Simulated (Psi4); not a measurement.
**H2Se (hydrogen selenide): a chain of runs**

Wanted: a structure relaxation (B3LYP-D4/6-31G*), then the harmonic vibrations of H2Se (hydrogen selenide). Input form: an ASE script.

The results are computed with Psi4 1.11.

**What was measured.**

NIST CCCBDB quotes, for the gas: dipole moment 0.63 D.

The results are compared with them further down.

### Step 1. The structure to begin with

H2Se has 3 atoms, charge 0, and is taken as a singlet. As SMILES, `[SeH2]`. The coordinates come from a PBE0-D4/def2-TZVP relaxation. The run starts from this shape.

Bond lengths: Se1–H2 1.467 Å, Se1–H3 1.467 Å. Angles: H2–Se1–H3 91.2°.

### Step 2. A geometry optimisation at B3LYP-D4/6-31G(d) (density fitting with def2-universal-jkfit, Cartesian functions) (run 1)

Input file h2se.xyz:

```xyz
3
H2Se
Se     0.560660    -0.274700     0.280190
H      0.045430     1.091880     0.143880
H     -0.606090    -0.817190    -0.424060
```

Input file run.py:

```python
import numpy as np
from ase.calculators.psi4 import Psi4
from ase.io import read
from ase.optimize import LBFGS

atoms = read('h2se.xyz')
calc = Psi4(atoms=atoms, method='b3lyp-d4', basis='6-31G*', memory='1600MB', num_threads=1, charge=0, multiplicity=1, label='calc', reference='rks')
calc.psi4.set_options({'df_basis_scf': 'def2-universal-jkfit'})
atoms.calc = calc

opt = LBFGS(atoms)
done = opt.run(fmax=0.01, steps=60)
print('converged:', done)
for s, p in zip(atoms.symbols, atoms.positions):
    print(f'{s:2s} {p[0]:12.6f} {p[1]:12.6f} {p[2]:12.6f}')
```

Run with:

```bash
$ python run.py
```

calc.dat, cut to the lines that bear on the results:

```text
[...]
  Running in c1 symmetry.
[...]
  Nuclear repulsion =   24.552176846157064
[...]
  Multiplicity = 1
[...]
  Nalpha       = 18
  Nbeta        = 18
[...]
    Number of basis functions: 39
[...]
   @DF-RKS iter   1: -2401.70766926283022   -1.77274e+00   5.90791e-02 DIIS/ADIIS
[...]
   @DF-RKS iter   9: -2402.49066739636964   -1.36424e-12   7.87560e-10 DIIS
[...]
    Orbital Energies [Eh]
    ---------------------
    Doubly Occupied:
       1A   -453.908011     2A    -58.104261     3A    -52.161754
       4A    -52.160750     5A    -52.158082     6A     -7.838272
       7A     -5.783778     8A     -5.780330     9A     -5.769943
      10A     -2.118195    11A     -2.116966    12A     -2.108494
      13A     -2.105765    14A     -2.104197    15A     -0.718112
      16A     -0.422362    17A     -0.360161    18A     -0.246794
[...]
  @DF-RKS Final Energy: -2402.49066739636964
   => Energetics <=
    Nuclear Repulsion Energy =             24.5521768461570637
    One-Electron Energy =               -3392.5746881632417171
    Two-Electron Energy =                1036.1698482076399159
    DFT Exchange-Correlation Energy =     -70.6369163070085335
    Empirical Dispersion Energy =          -0.0010879799168996
    VV10 Nonlocal Energy =                  0.0000000000000000
    Total Energy =                      -2402.4906673963700996
[...]
 Multipole Moments:
 ------------------------------------------------------------------------------------
     Multipole            Electronic (a.u.)      Nuclear  (a.u.)        Total (a.u.)
 ------------------------------------------------------------------------------------
 L = 1.  Multiply by 2.5417464519 to convert [e a0] to [Debye]
 Dipole X            :          1.4715784           -1.7926847           -0.3211063
 Dipole Y            :         -0.7209984            0.8783242            0.1573258
 Dipole Z            :          0.7354135           -0.8958847           -0.1604712
 Magnitude           :                                                    0.3919333
[...]
  -Total Gradient:
     Atom            X                  Y                   Z
    ------   -----------------  -----------------  -----------------
       1        0.000126743419    -0.000062080179     0.000063342007
       2       -0.000052150825     0.000069490259    -0.000021284204
       3       -0.000077863970    -0.000005807217    -0.000043692651
[...]
```

Standard output:

```text
Step     Time          Energy          fmax
LBFGS:    0 hh:mm:ss   -65375.096907        0.430846
LBFGS:    1 hh:mm:ss   -65375.100407        0.146064
LBFGS:    2 hh:mm:ss   -65375.100927        0.016800
LBFGS:    3 hh:mm:ss   -65375.100935        0.013729
LBFGS:    4 hh:mm:ss   -65375.100963        0.015335
LBFGS:    5 hh:mm:ss   -65375.100970        0.007955
converged: True
Se     0.567546    -0.278072     0.283632
H      0.044225     1.100065     0.144104
H     -0.611738    -0.822019    -0.427709
```

It took 9.9 s on 1 thread of Intel Xeon 6975P-C (Granite Rapids), shared host; peak memory 0.41 GiB.

The path in brief:

```tsv
step	energy from the first frame kept (eV)	largest force (eV/Å)
0	0.0000	0.4308
1	-0.0035	0.1461
2	-0.0040	0.0168
3	-0.0040	0.0137
4	-0.0041	0.0153
5	-0.0041	0.0080
```

After the run. Bond lengths: Se1–H2 1.481 Å, Se1–H3 1.481 Å. Angles: H2–Se1–H3 90.9°.

### Step 3. The harmonic vibrations at B3LYP-D4/6-31G(d) (density fitting with def2-universal-jkfit, Cartesian functions) (run 2)

Input file run_ase.py:

```python
import numpy as np
from ase.calculators.psi4 import Psi4
from ase import Atoms
from ase.vibrations import Vibrations

a = Atoms(['Se', 'H', 'H'], positions=[
    [0.560914, -0.274824, 0.280317],
    [0.037592, 1.103313, 0.140789],
    [-0.618371, -0.818771, -0.431024],
])
calc = Psi4(atoms=a, method='b3lyp-d4', basis='6-31G*', memory='1600MB', num_threads=1, charge=0, multiplicity=1, label='h2se')
calc.psi4.set_options({'df_basis_scf': 'def2-universal-jkfit'})
a.calc = calc

vib = Vibrations(a, delta=0.005)
vib.run()
vib.summary()
```

Run with:

```bash
$ python run_ase.py
```

h2se.dat, cut to the lines that bear on the results:

```text
[...]
  Running in c1 symmetry.
[...]
  Nuclear repulsion =   24.572022241511462
[...]
  Multiplicity = 1
[...]
  Nalpha       = 18
  Nbeta        = 18
[...]
    Number of basis functions: 39
[...]
   @DF-RKS iter   1: -2401.70795945527607   -1.77162e+00   5.90764e-02 DIIS/ADIIS
[...]
   @DF-RKS iter  10: -2402.49066562891630   -5.45697e-12   4.48168e-10 DIIS
[...]
    Orbital Energies [Eh]
    ---------------------
    Doubly Occupied:
       1A   -453.907926     2A    -58.104192     3A    -52.161683
       4A    -52.160677     5A    -52.158013     6A     -7.838219
       7A     -5.783727     8A     -5.780273     9A     -5.769894
      10A     -2.118148    11A     -2.116912    12A     -2.108446
      13A     -2.105712    14A     -2.104150    15A     -0.718317
      16A     -0.422599    17A     -0.360160    18A     -0.246797
[...]
  @DF-RKS Final Energy: -2402.49066562891630
   => Energetics <=
    Nuclear Repulsion Energy =             24.5720222415114620
    One-Electron Energy =               -3392.6147983036075857
    Two-Electron Energy =                1036.1906106049329992
    DFT Exchange-Correlation Energy =     -70.6374122888855140
    Empirical Dispersion Energy =          -0.0010878828676772
    VV10 Nonlocal Energy =                  0.0000000000000000
    Total Energy =                      -2402.4906656289163038
[...]
 Multipole Moments:
 ------------------------------------------------------------------------------------
     Multipole            Electronic (a.u.)      Nuclear  (a.u.)        Total (a.u.)
 ------------------------------------------------------------------------------------
 L = 1.  Multiply by 2.5417464519 to convert [e a0] to [Debye]
 Dipole X            :          1.4704993           -1.7926854           -0.3221861
 Dipole Y            :         -0.7214387            0.8783238            0.1568851
 Dipole Z            :          0.7304519           -0.8906207           -0.1601688
 Magnitude           :                                                    0.3925186
[...]
  -Total Gradient:
     Atom            X                  Y                   Z
    ------   -----------------  -----------------  -----------------
       1       -0.000676718607    -0.000432412813    -0.000418241926
       2       -0.000049062432     0.000082132926    -0.000018136164
       3        0.000721571056     0.000349706238     0.000434003420
[...]
```

On the terminal:

```text
---------------------
  #    meV     cm^-1
---------------------
  0    0.8i      6.5i
  1    0.0i      0.4i
  2    0.2       1.8
  3    2.8      22.3
  4    3.6      29.3
  5    4.1      33.4
  6  134.6    1085.5
  7  298.1    2404.2
  8  300.5    2424.0
---------------------
Zero-point energy: 0.372 eV
```

It took 29 s on 1 thread of Intel Xeon 6975P-C (Granite Rapids), shared host; peak memory 0.54 GiB.

### Step 4. What came out

| quantity | value |
| --- | --- |
| run 1, B3LYP-D4/6-31G*: total energy at the end | -2402.49067 Eh |
| run 1, B3LYP-D4/6-31G*: dipole moment | 1.00 D |
| run 1, B3LYP-D4/6-31G*: HOMO energy | -6.72 eV |
| run 1, B3LYP-D4/6-31G*: LUMO energy | -0.03 eV |
| run 1, B3LYP-D4/6-31G*: HOMO–LUMO gap | 6.68 eV |
| run 1, B3LYP-D4/6-31G*: dispersion energy | -2.86 kJ/mol |

What this shows: The optimisation (run 1, B3LYP-D4/6-31G*) took 5 steps and changed the energy by -0.004 eV. The measured dipole moment is 0.63 D (NIST CCCBDB); the computed value is 0.37 D (58 %) too high.
